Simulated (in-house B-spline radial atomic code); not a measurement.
# Ra⁶⁹⁺: ionisation energy by several methods

How far do functionals differ on the ionisation energy of Ra⁶⁹⁺? Each run solves Ra⁶⁹⁺ and then the next ion ([Ne] 3s2 3p6).

The numbers are computed with in-house B-spline radial atomic code version 1 (non-relativistic, several functionals, spin-polarised, exact exchange averaged over the configuration; spherical all-electron atom at the radial basis limit), except any that are marked as measured or tabulated.

### Step 1. What is computed

- element: radium (Z = 88)
- charge: +69
- electrons: 19
- configuration: [Ar] 3d1
- nucleus: point

Outer shells as boxes (Hund's rule):

[Ar] 3d1
```
[Ar] core
3d [↑ ][  ][  ][  ][  ]
```

Where spins are not typed, each open shell is filled with up spins first.

### Step 2. r2SCAN0, a global hybrid

Settings, as recorded:

```ini
Z = 88
electrons = 19.0
configuration = [Ar] 3d1
hamiltonian = nr
method = r2scan0
spin_polarised = True
exact_exchange = averaged over the configuration
```

Launch:

```
$ python run_scf.py task.json out
```

The settings of every run stand in task.json; they run in order.

The program writes no log. Results of the run, from its result record (rounded, main fields):

```text
status: converged
scf [iteration, energy, orbital gradient]:
  - [1, -17701.3715303, 0.243]
  - [2, -17701.3769017, 0.00221]
  - [3, -17701.3769022, 0.00111]
  - [4, -17701.3769023, 0.000553]
  - [5, -17701.3769023, 1.09e-05]
  - [6, -17701.3769023, 3.52e-07]
energy [hartree]: {"total": -17701.3769024, "kinetic": 17700.412889, "nuclear": -36994.2074399, "coulomb": 1793.36697944, "exact_exchange": -49.4151933264, "xc": -151.534137555}
orbitals [hartree, bohr; first row names the columns]:
  - ["name", "occ", "eps", "<r>", "<r^2>", "<1/r>", "r_max", "density_at_nucleus", "spin_orbit_zeta"]
  - ["1s up", 1.0, -3575.912, 0.017189, 0.00039473, 87.443, 0.011413, 214190.0, "-"]
  - ["1s down", 1.0, -3575.9071, 0.017189, 0.00039472, 87.443, 0.011413, 214200.0, "-"]
  - ["2s up", 1.0, -776.76234, 0.071372, 0.0059581, 20.91, 0.061526, 24465.0, "-"]
  - ["2s down", 1.0, -776.30549, 0.071348, 0.0059541, 20.919, 0.061511, 24486.0, "-"]
  - ["2p up", 3.0, -758.62183, 0.060224, 0.0043762, 20.886, 0.047667, "-", 56.893]
  - ["2p down", 3.0, -758.27099, 0.060195, 0.0043719, 20.894, 0.047652, "-", 56.947]
  - ["3s up", 1.0, -314.09847, 0.16865, 0.032296, 8.7627, 0.1608, 6427.7, "-"]
  - ["3s down", 1.0, -313.76469, 0.16877, 0.032337, 8.7519, 0.16086, 6408.9, "-"]
  - ["3p up", 3.0, -306.49435, 0.15905, 0.029121, 8.7067, 0.15018, "-", 14.736]
  - ["3p down", 3.0, -306.07714, 0.15919, 0.029168, 8.6948, 0.15026, "-", 14.686]
  - ["3d up", 1.0, -294.83769, 0.13646, 0.021413, 8.6135, 0.11576, "-", 2.5335]
sum_r [bohr^k]: {"-1": 420.3887, "1": 1.966954, "2": 0.2998576}
density_at_nucleus [bohr^-3]: 490178.2
spin_density_at_nucleus [bohr^-3]: -3.7351
mass_velocity [hartree]: -5063.618
darwin [hartree]: 3608.172
radius_at_0.001 [bohr]: 0.5092
radius_enclosing_fraction [bohr]: {"0.5": 0.08649, "0.9": 0.2037, "0.99": 0.29}
slater [hartree]:
  F0(3p up,3p up): 5.6488
  F2(3p up,3p up): 2.8448
  F0(3p up,3p down): 5.6462
  F2(3p up,3p down): 2.8442
  F0(3p up,3d up): 6.0044
  F2(3p up,3d up): 2.8574
  G1(3p up,3d up): 2.8715
  G3(3p up,3d up): 1.9714
  F0(3p down,3p down): 5.6436
  F2(3p down,3p down): 2.8436
  F0(3p down,3d up): 6.0013
  F2(3p down,3d up): 2.8561
  F0(3d up,3d up): 6.6237
  F2(3d up,3d up): 3.4583
  F4(3d up,3d up): 2.2457
ionisation_energy [hartree]: 297.058674
```

Run time: 0.19 s. Hardware: 1 thread, shared host.

The run also solves the next ion with the same method; the record keeps the difference, ionisation_energy. radius_at_0.001 is where the density falls to 0.001 electrons per bohr³. Meta-GGA runs start from a PBE run whose iterations are not counted.

Radial density 4πr²n(r) and radial functions P(r) = rR(r):

| r (bohr) | 4πr²n | 3p down | 3d up |
| --- | --- | --- | --- |
| 0.00102 | 5.356 | 0.0074 | 0.0000 |
| 0.00143 | 9.794 | 0.0143 | 0.0001 |
| 0.00200 | 17.33 | 0.0274 | 0.0003 |
| 0.00280 | 29.52 | 0.0517 | 0.0009 |
| 0.00391 | 47.38 | 0.0960 | 0.0023 |
| 0.00546 | 70.51 | 0.1747 | 0.0059 |
| 0.00763 | 94.70 | 0.3095 | 0.0151 |
| 0.0107 | 111.3 | 0.5295 | 0.0382 |
| 0.0149 | 112.3 | 0.8459 | 0.0915 |
| 0.0208 | 104.7 | 1.2464 | 0.2105 |
| 0.0291 | 112.1 | 1.6146 | 0.4570 |
| 0.0406 | 138.9 | 1.6726 | 0.9033 |
| 0.0568 | 136.8 | 1.0412 | 1.5919 |
| 0.0793 | 85.58 | -0.4220 | 2.3742 |
| 0.111 | 64.52 | -2.1345 | 2.8361 |
| 0.155 | 72.07 | -2.8081 | 2.4890 |
| 0.216 | 34.03 | -1.9476 | 1.4356 |
| 0.303 | 3.949 | -0.6622 | 0.4490 |
| 0.423 | 0.07793 | -0.0934 | 0.0623 |
| 0.591 | 0.0001342 | -0.0039 | 0.0027 |

Clear maxima of the radial density (full grid of the record): 0.013, 0.048, 0.15 bohr.

### Step 3. CAM-B3LYP, a range-separated hybrid

Changes to the settings of step 2:

```diff
@@ -4,3 +4,3 @@
 hamiltonian = nr
-method = r2scan0
+method = camb3lyp
 spin_polarised = True
```

From the record:

```text
status: converged
iterations: 7
energy [hartree]: {"total": -17702.0131288, "kinetic": 17701.0394041, "nuclear": -36995.0301198, "coulomb": 1793.67475499, "exact_exchange": -39.0947327692, "xc": -162.602435385}
orbitals [hartree, bohr; first row names the columns]:
  - ["name", "occ", "eps", "<r>"]
  - ["1s up", 1.0, -3572.1729, 0.017187]
  - ["1s down", 1.0, -3572.1668, 0.017187]
  - ["2s up", 1.0, -775.39752, 0.071401]
  - ["2s down", 1.0, -775.04196, 0.071383]
  - ["2p up", 3.0, -757.45647, 0.060235]
  - ["2p down", 3.0, -757.18091, 0.060214]
  - ["3s up", 1.0, -313.52568, 0.16872]
  - ["3s down", 1.0, -313.24181, 0.16881]
  - ["3p up", 3.0, -306.18164, 0.15899]
  - ["3p down", 3.0, -305.84066, 0.1591]
  - ["3d up", 1.0, -294.82442, 0.13634]
sum_r [bohr^k]: {"-1": 420.3981, "1": 1.966648, "2": 0.2997755}
ionisation_energy [hartree]: 297.197523
```

Run time: 0.2 s. Hardware: 1 thread, shared host.

### Step 4. HSE06, a range-separated hybrid

Changes to the settings of step 3:

```diff
@@ -4,3 +4,3 @@
 hamiltonian = nr
-method = camb3lyp
+method = hse06
 spin_polarised = True
```

From the record:

```text
status: converged
iterations: 7
energy [hartree]: {"total": -17700.9877314, "kinetic": 17700.0433834, "nuclear": -36993.9155086, "coulomb": 1793.45183766, "exact_exchange": -49.1329336157, "xc": -151.434510316}
orbitals [hartree, bohr; first row names the columns]:
  - ["name", "occ", "eps", "<r>"]
  - ["1s up", 1.0, -3573.2791, 0.017187]
  - ["1s down", 1.0, -3573.2745, 0.017187]
  - ["2s up", 1.0, -775.78782, 0.071391]
  - ["2s down", 1.0, -775.42336, 0.071372]
  - ["2p up", 3.0, -757.74151, 0.060232]
  - ["2p down", 3.0, -757.45322, 0.060209]
  - ["3s up", 1.0, -313.67087, 0.16871]
  - ["3s down", 1.0, -313.38035, 0.1688]
  - ["3p up", 3.0, -306.23383, 0.15902]
  - ["3p down", 3.0, -305.87983, 0.15913]
  - ["3d up", 1.0, -294.85609, 0.13638]
sum_r [bohr^k]: {"-1": 420.3854, "1": 1.966806, "2": 0.2998216}
ionisation_energy [hartree]: 297.142116
```

Run time: 0.3 s. Hardware: 1 thread, shared host.

### Step 5. The ladder

| method | rung | total energy (hartree) | ΔSCF (eV) | −ε highest (eV) | ΔSCF less tabulated (eV) |
| --- | --- | --- | --- | --- | --- |
| r2SCAN0 | global hybrid | -17701.3769 | 8083.38 | 8022.94 (3d up) | -166.62 |
| CAM-B3LYP | range-separated hybrid | -17702.0131 | 8087.16 | 8022.58 (3d up) | -162.84 |
| HSE06 | range-separated hybrid | -17700.9877 | 8085.65 | 8023.44 (3d up) | -164.35 |

Tables give 8250 ± 50 eV (tabulated theoretical; NIST Atomic Spectra Database) for the ionisation energy. CAM-B3LYP misses by -162.84 eV, the least, and r2SCAN0 by -166.62 eV (2.0 %), the most. All methods miss on the same side by much the same amount, which points to something that they share. These runs lack relativity altogether, which can outweigh the gaps between the methods, so the nearest may be so by luck. These runs leave out relativity, which matters at this nuclear charge. Open shells are averaged (over orientations, and over spins where the run is restricted), while tables refer to the lowest levels.

Cost against accuracy (CPU time on one thread of a shared host; * marks runs that also wrote radial tables):

| method | CPU time | miss (eV) |
| --- | --- | --- |
| r2SCAN0* | 0.19 s | -166.62 |
| CAM-B3LYP* | 0.2 s | -162.84 |
| HSE06 | 0.3 s | -164.35 |
